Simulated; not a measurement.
# SiTeS: properties of a relaxed candidate, part 2 of 2

This session takes a relaxed cell of SiTeS and sets out to compute bands, density of states and charges, tighten the relaxation and compute its phonons.

DFT PBE, scalar-relativistic, plane waves, PAW. The steps go on from the part before.

## 3. Changing settings: basis.precision f64, ecutrho_ratio 4, eigensolver.kind davidson

The input, input.yaml:

```yaml
crystal:
  lattice:
    - [3.563880387, 0.0, 0.0]
    - [0.0, 3.8518113381, 0.0]
    - [0.0, 0.0, 29.59651856]
  atoms:
    - { symbol: Si, position: [0.0, 0.0, 0.2806478203] }
    - { symbol: Te, position: [0.0, 0.5, 0.337046254] }
    - { symbol: S, position: [0.5, 0.0, 0.2372037722] }
  periodic: [true, true, false]
basis:
  ecutwfc: 420
  precision: f64
  ecutrho_ratio: 4
kpoints:
  mp_grid: { grid: [14, 12, 1] }
hamiltonian:
  xc: pbe
scf:
  occupations: { method: gaussian, width: 0.1 }
  eigensolver: { kind: davidson }
output:
  forces: true
  eigenvalues: true
  stress: true
```

Launch:

```
> dft run input.yaml --threads 1 --pin off --max-ram 2048MiB --backend cpu --events-out ev --progress --plain --runs-dir out
```

What it wrote, cut to the lines that bear on the results:

```text
Warning: RAYON_NUM_THREADS=1 ignored (pool sized by the plan → 1); use --threads N
[...]
Pseudopotentials: kind: paw
Pseudopotential: Si, paw, valence charge 4, recommended cutoff 420 eV (normal), Si.paw
Pseudopotential: Te, paw, valence charge 16, recommended cutoff 420 eV (normal), Te.paw
Pseudopotential: S, paw, valence charge 6, recommended cutoff 420 eV (normal), S.paw
Functional definition: PBE
[...]
Crystal: 3 atoms, lattice volume = 406.283 Å³
Basis set: ecut = 420 eV, 7913 PW (Γ), exchange–correlation on 48×54×400 points (8 copies of the dense FFT grid, shifted against one another)
Bands: 17, of which v1, the nominal top of the filled ones, is band 13 counted from 1 (12 counted from 0)
Symmetry: 4 space group operations
Space group: Pmm2 (ITA 25), of the structure as read, at distance tolerance 7.4e-5 Å
k-points: 56 of 168
[...]
SCF converged after 10 iterations
Free energy (F): -8518.401307 eV
[...]
E sigma→0 (E₀):  -8518.398591 eV
Entropy (-TS):   -0.005431 eV (-1.810 meV/atom)
Fermi energy:    -3.982044 eV
[...]
--- Forces (eV/Å), atoms counted from 1 ---
  atom   1  Si     0.00000000    -0.00000000    -0.00506474
  atom   2  Te    -0.00000000     0.00000000     0.00025595
  atom   3  S     -0.00000000     0.00000000     0.00481121
[...]
--- 2D stress c σ (N/m, compression-positive) ---
       -0.010727       0.000000       0.000000
        0.000000      -0.011126       0.000000
        0.000000       0.000000       0.000000
  P = ½ c Tr σ = -0.0109 N/m
--- Band table (eV; the first three rows and the last of 56) ---
  k-point 0: bands = ["-41.5532", "-41.5528", "-41.4210", "-41.3664", "-41.3566", "-19.1876", "-16.8245", "-10.8001", "-8.9183", "-8.0280", "-7.2600", "-5.9494", "-4.3284", "-4.0857", "-3.7411", "-1.0594", "-0.4290"]
[...]
  ° read free of the cell's end (the report's vacuum.weakly_bound_levels)
```

Run time: 75 s. Hardware: 1 thread of Arm Neoverse V1, shared host; peak memory 0.57 GiB.

| run | ending | energy change | gap (eV) | force (eV/Å) | cycles | time |
| --- | --- | --- | --- | --- | --- | --- |
| step 2 | converged | 0 | 0.00 | 0.01 | 9 | 3.1 min |
| variant | converged | 0.0 meV/atom | 0.00 | 0.01 | 10 | 75 s |

The changed arithmetic precision and solver doesn't alter the result here (within 0.5 meV/atom).

## 4. Relaxing to 0.001 eV/Å, on the response runs' mesh and smearing

The input, input.yaml:

```yaml
crystal:
  lattice:
    - [3.563880387, 0.0, 0.0]
    - [0.0, 3.8518113381, 0.0]
    - [0.0, 0.0, 29.59651856]
  atoms:
    - { symbol: Si, position: [0.0, 0.0, 0.2806478203] }
    - { symbol: Te, position: [0.0, 0.5, 0.337046254] }
    - { symbol: S, position: [0.5, 0.0, 0.2372037722] }
  periodic: [true, true, false]
basis:
  ecutwfc: 420
kpoints:
  mp_grid: { grid: [14, 12, 1] }
hamiltonian:
  xc: pbe
scf:
  occupations: { method: fermi_dirac, width: 0.15 }
output:
  forces: true
  stress: true
  eigenvalues: true
  write_density: true
  write_potential: true
  elf: true
  volumetric_format: npy
relax:
  adjacent_minimum: "off"
  f_tol: 0.001
  max_steps: 60
  cell: { stress_2d_tol: 0.005 }
```

Launch:

```
> dft run input.yaml --threads 1 --pin off --max-ram 2048MiB --backend cpu --events-out ev --progress --plain --runs-dir out
```

What it wrote, cut to the lines that bear on the results:

```text
Warning: RAYON_NUM_THREADS=1 ignored (pool sized by the plan → 1); use --threads N
band count auto-derived: 18 (N_el = 26.0; filled up to band 13; 17 by the electrons, moments and atoms)
[...]
[... 5 set-up lines as earlier in the session ...]
[...]
Crystal: 3 atoms, lattice volume = 406.283 Å³
Basis set: ecut = 420 eV, 7913 PW (Γ), exchange–correlation on 48×54×400 points (8 copies of the dense FFT grid, shifted against one another)
Bands: 18, of which v1, the nominal top of the filled ones, is band 13 counted from 1 (12 counted from 0)
[... 2 set-up lines as earlier in the session ...]
k-points: 56 of 168
[...]
WARN: The output density's exchange-correlation potential varies sharply where the density is thin. Do not read a vacuum level from v_tot or v_xc, or from such a field of the output density. On a cell that repeats whose density bears no net charge and no dipole along the vacuum's axis use [...]
        0.000000       0.000707      -0.000000
       -0.000000      -0.000000       0.000000
  P = ½ c Tr σ = 0.0008 N/m
--- Band table (eV; the first three rows and the last of 56) ---
  k-point 0: bands = ["-41.5694", "-41.5693", "-41.4449", "-41.3891", "-41.3814", "-19.2023", "-16.8289", "-10.8183", "-8.8825", "-8.0780", "-7.2748", "-5.9983", "-4.2822", "-4.0371", "-3.8086", "-1.0613 (-1.0627°)", "-0.4758", "-0.2240"]
[...]
  ° read free of the cell's end (the report's vacuum.weakly_bound_levels)
--- Relaxed structure (5 steps of the walk, 5 accepted, 2 SCFs on fresh bases) ---
  F+E_penalty+E_count = -8518.43552438 eV   max|allowed force component| = 1.282e-4 eV/Å   (the final SCF, on the basis selected at the relaxed cell)
  cell:  # Å, volume = 406.7111 Å³
    - [3.549777013043172, -9.952442425385465e-19, 1.0479185139052196e-81]
    - [-1.0756514364433184e-18, 3.8711885517333866, -1.0006941148999095e-96]
    - [8.702519831837287e-81, -7.689125802077128e-96, 29.59651856]
  atoms:
    - { symbol: Si, position: [-5.062743669127985e-20, 1.0475374174508446e-34, 0.2807576420087377] }
    - { symbol: Te, position: [-8.176627780839277e-21, 0.5, 0.33706399084968647] }
    - { symbol: S, position: [0.5000000000000001, -2.407412430484045e-35, 0.2370762136415759] }
```

It took 6.8 min on 1 thread of Arm Neoverse V1, shared host; peak memory 0.75 GiB.

The steps of the relaxation:

| step | energy from step 1 (eV/cell) | largest force component (eV/Å) | area (Å²) |
| --- | --- | --- | --- |
| 1 | 0.0000 | 0.0348 | 13.727 |
| 2 | -0.0005 | 0.0227 | 13.721 |
| 3 | -0.0007 | 0.0037 | 13.735 |
| 4 | -0.0007 | 0.0005 | 13.740 |
| 5 | -0.0007 | 0.0005 | 13.740 |
| 6 | -0.0007 | 0.0001 | 13.742 |
| 7 | -0.0007 | 0.0001 | 13.742 |

Step 1 is the start. The plane-wave basis is chosen anew at steps 5, 7, where the geometry repeats and the energy can jump.

|  | before | after |
| --- | --- | --- |
| a (Å) | 3.564 | 3.550 |
| b (Å) | 3.852 | 3.871 |
| γ (°) | 90.0 | 90.0 |
| area (Å²/atom) | 4.58 | 4.58 |
| thickness between outermost nuclei (Å) | 2.95 | 2.96 |
| shortest distance (Å) | 2.197 | 2.196 |
| layer group | pmm2 (No. 23) | pmm2 (No. 23) |

Density in a lattice plane of the grid's cell (edges 3.55 and 29.60 Å, at 0.000 of the third edge), which holds Si and S.

Ten even steps from ' ' (0.00 e/Å³) to '@' (1.15 e/Å³):
```
            
            
            
            
            
            
            
            
            
            
            
            
            
::::..  ..::
::==@@**@@==
    ..--..  
            
            
            
            
```
Columns run along the first of these edges and rows up along the second, over one cell in 6 and 20 even steps from the bottom left corner. Atoms in the plane (fractional): Si at (1.00, 0.28), S at (0.50, 0.24).

ELF in the same plane.

Values, 12 rows by 6 columns:
```
0.00 0.00 0.00 0.00 0.00 0.00
0.00 0.00 0.00 0.00 0.00 0.00
0.00 0.00 0.00 0.00 0.00 0.00
0.00 0.00 0.00 0.00 0.00 0.00
0.00 0.00 0.00 0.00 0.00 0.00
0.00 0.00 0.00 0.00 0.00 0.00
0.00 0.00 0.00 0.00 0.00 0.00
0.21 0.16 0.06 0.02 0.06 0.16
0.46 0.79 0.82 0.21 0.82 0.79
0.00 0.03 0.20 0.30 0.20 0.03
0.00 0.00 0.00 0.00 0.00 0.00
0.00 0.00 0.00 0.00 0.00 0.00
```
Columns run along the first of these edges and rows up along the second, over one cell in 6 and 12 even steps from the bottom left corner. Atoms in the plane (fractional): Si at (1.00, 0.28), S at (0.50, 0.24).

Both are smooth fields of the valence electrons: close to the nuclei they are not physical.

Maxima of ELF outside the ion cores: 0.94 beside S, off the lines to its neighbours, 0.8 Å from S; 0.90 on the Si–Te line, 0.9 Å from Si; 0.87 on the Si–S line, 0.9 Å from Si.

## 5. Linear response at Γ

The input, input.yaml:

```yaml
crystal:
  lattice:
    - [3.549777013, 0.0, 0.0]
    - [0.0, 3.8711885517, 0.0]
    - [0.0, 0.0, 29.59651856]
  atoms:
    - { symbol: Si, position: [0.0, 0.0, 0.280757642] }
    - { symbol: Te, position: [0.0, 0.5, 0.3370639908] }
    - { symbol: S, position: [0.5, 0.0, 0.2370762136] }
  periodic: [true, true, false]
basis:
  ecutwfc: 420
kpoints:
  mp_grid: { grid: [14, 12, 1] }
hamiltonian:
  xc: pbe
scf:
  occupations: { method: fermi_dirac, width: 0.15 }
output:
  eigenvalues: true
phonons:
  method: dfpt
  eigenvectors: true
```

Launch:

```
> dft run input.yaml --threads 1 --pin off --max-ram 2048MiB --backend cpu --events-out ev --progress --plain --runs-dir out
```

What it wrote:

```text
Warning: RAYON_NUM_THREADS=1 ignored (pool sized by the plan → 1); use --threads N
band count auto-derived: 18 (N_el = 26.0; filled up to band 13; 17 by the electrons, moments and atoms)
zone centre: on kpoints.mp_grid the ground state, and the responses unless they are solved on pairs of k-points, stand on 56 of the mesh's 168 k-points, reduced under 4 symmetry operations, with k and −k counted as one. Each operation leaves every solved displacement unchanged or reverses it
[... 10 set-up lines as earlier in the session ...]
Crystal: 3 atoms, lattice volume = 406.711 Å³
Basis set: ecut = 420 eV, 7925 PW (Γ), exchange–correlation on 48×54×400 points (8 copies of the dense FFT grid, shifted against one another)
Bands: 18, of which v1, the nominal top of the filled ones, is band 13 counted from 1 (12 counted from 0)
[... 1 set-up line as earlier in the session ...]
k-points: 56 of 168
[... 10 set-up lines as earlier in the session ...]
SCF iter   1: F=—  HF=-8518.464029 eV  |F-HF|=—  |Δ(HF+E_count)|=         —  Δρ=2.66e-3  dr2=2.97e-1  ethr=1.77e-3  ⟨swp⟩=12.1  Hψ=8583  notcnv=0
preconditioner: auto → LDOS  [metal: Δε(μ)=0.051 eV  Ē_g=9.455 eV  σ=0.150 eV  W_gap=0.08  n_scr=26 (ndim 8)  ℏωp=7.4 eV  f_vac=0.761  D(μ)=0.80/eV (n_scr^D=4)  β→1.0]
SCF iter   2: F=—  HF=-8518.466626 eV  |F-HF|=—  |Δ(HF+E_count)|=   2.60e-3  Δρ=2.62e-3  dr2=2.86e-1  ethr=1.14e-3  ⟨swp⟩=3.9  Hψ=2075  notcnv=0
SCF iter   3: F=—  HF=-8518.436158 eV  |F-HF|=—  |Δ(HF+E_count)|=   3.05e-2  Δρ=5.93e-4  dr2=9.54e-3  ethr=1.10e-3  ⟨swp⟩=2.3  Hψ=1483  notcnv=0
SCF iter   4: F=—  HF=-8518.435824 eV  |F-HF|=—  |Δ(HF+E_count)|=   3.35e-4  Δρ=3.54e-4  dr2=1.12e-3  ethr=3.67e-5  ⟨swp⟩=3.7  Hψ=2500  notcnv=0
SCF iter   5: F=—  HF=-8518.435584 eV  |F-HF|=—  |Δ(HF+E_count)|=   2.39e-4  Δρ=8.23e-5  dr2=5.39e-5  ethr=4.30e-6  ⟨swp⟩=2.2  Hψ=1785  notcnv=0
SCF iter   6: F=—  HF=-8518.435584 eV  |F-HF|=—  |Δ(HF+E_count)|=  7.39e-10  Δρ=4.72e-5  dr2=2.18e-5  ethr=2.07e-7  ⟨swp⟩=3.0  Hψ=2153  notcnv=0
SCF iter   7: F=—  HF=-8518.435581 eV  |F-HF|=—  |Δ(HF+E_count)|=   2.86e-6  Δρ=1.57e-5  dr2=2.43e-6  ethr=8.38e-8  ⟨swp⟩=2.6  Hψ=1624  notcnv=0
SCF iter   8: F=—  HF=-8518.435524 eV  |F-HF|=—  |Δ(HF+E_count)|=   5.70e-5  Δρ=3.54e-6  dr2=8.18e-8  ethr=9.34e-9  ⟨swp⟩=2.6  Hψ=1983  notcnv=0
SCF iter   9: F=—  HF=-8518.435524 eV  |F-HF|=—  |Δ(HF+E_count)|=   1.70e-8  Δρ=1.35e-6  dr2=8.20e-9  ethr=3.14e-10  ⟨swp⟩=3.4  Hψ=2256  notcnv=0
SCF iter  10: F=—  HF=-8518.435524 eV  |F-HF|=—  |Δ(HF+E_count)|=   7.48e-9  Δρ=1.89e-7  dr2=3.17e-10  ethr=3.15e-11  ⟨swp⟩=2.3  Hψ=1834  notcnv=0
SCF iter  11: F=-8518.435524 eV  HF=-8518.435524 eV  |F-HF|=1.60e-10  |Δ(HF+E_count)|=  8.55e-10  Δρ=2.93e-8  dr2=4.09e-12  ethr=1.00e-12  ⟨swp⟩=11.5  Hψ=8427  notcnv=0
SCF 1 converged in 11 iterations: F = -8518.435524 eV  dr2 = 4.09e-12
DFPT response loops at Γ: preconditioner auto → none (partly filled bands, converged f_vac=0.763); β = 0.50; Broyden in place of MSR1
the run's response loops start from zero, take more passes and end by a threshold: the memory limit or budget leaves too little room for the subspace of the ground state's own states beside the solves, or none could be made (phonons.method)
```

It took 6.8 min on 1 thread of Arm Neoverse V1, shared host.

It was stopped at the time limit.

## 6. Results

The summary covers parts 1 to 2.

| quantity | value |
| --- | --- |
| gap | none (metal) |
| states at the Fermi level | 0.74 per eV per cell |
| Bader charges | Si +1.54, Te -0.37, S -1.17 e |

In words: Bands cross the Fermi level: a metal at this level of theory. Of the projected weight within 0.25 eV of the Fermi level, the largest part is Te 5p (40 %) and Si 3s (20 %). Charge transfer between the atoms is strong (Bader charges up to 1.5 e). Spin-orbit coupling is left out, which matters for the bands of Te.
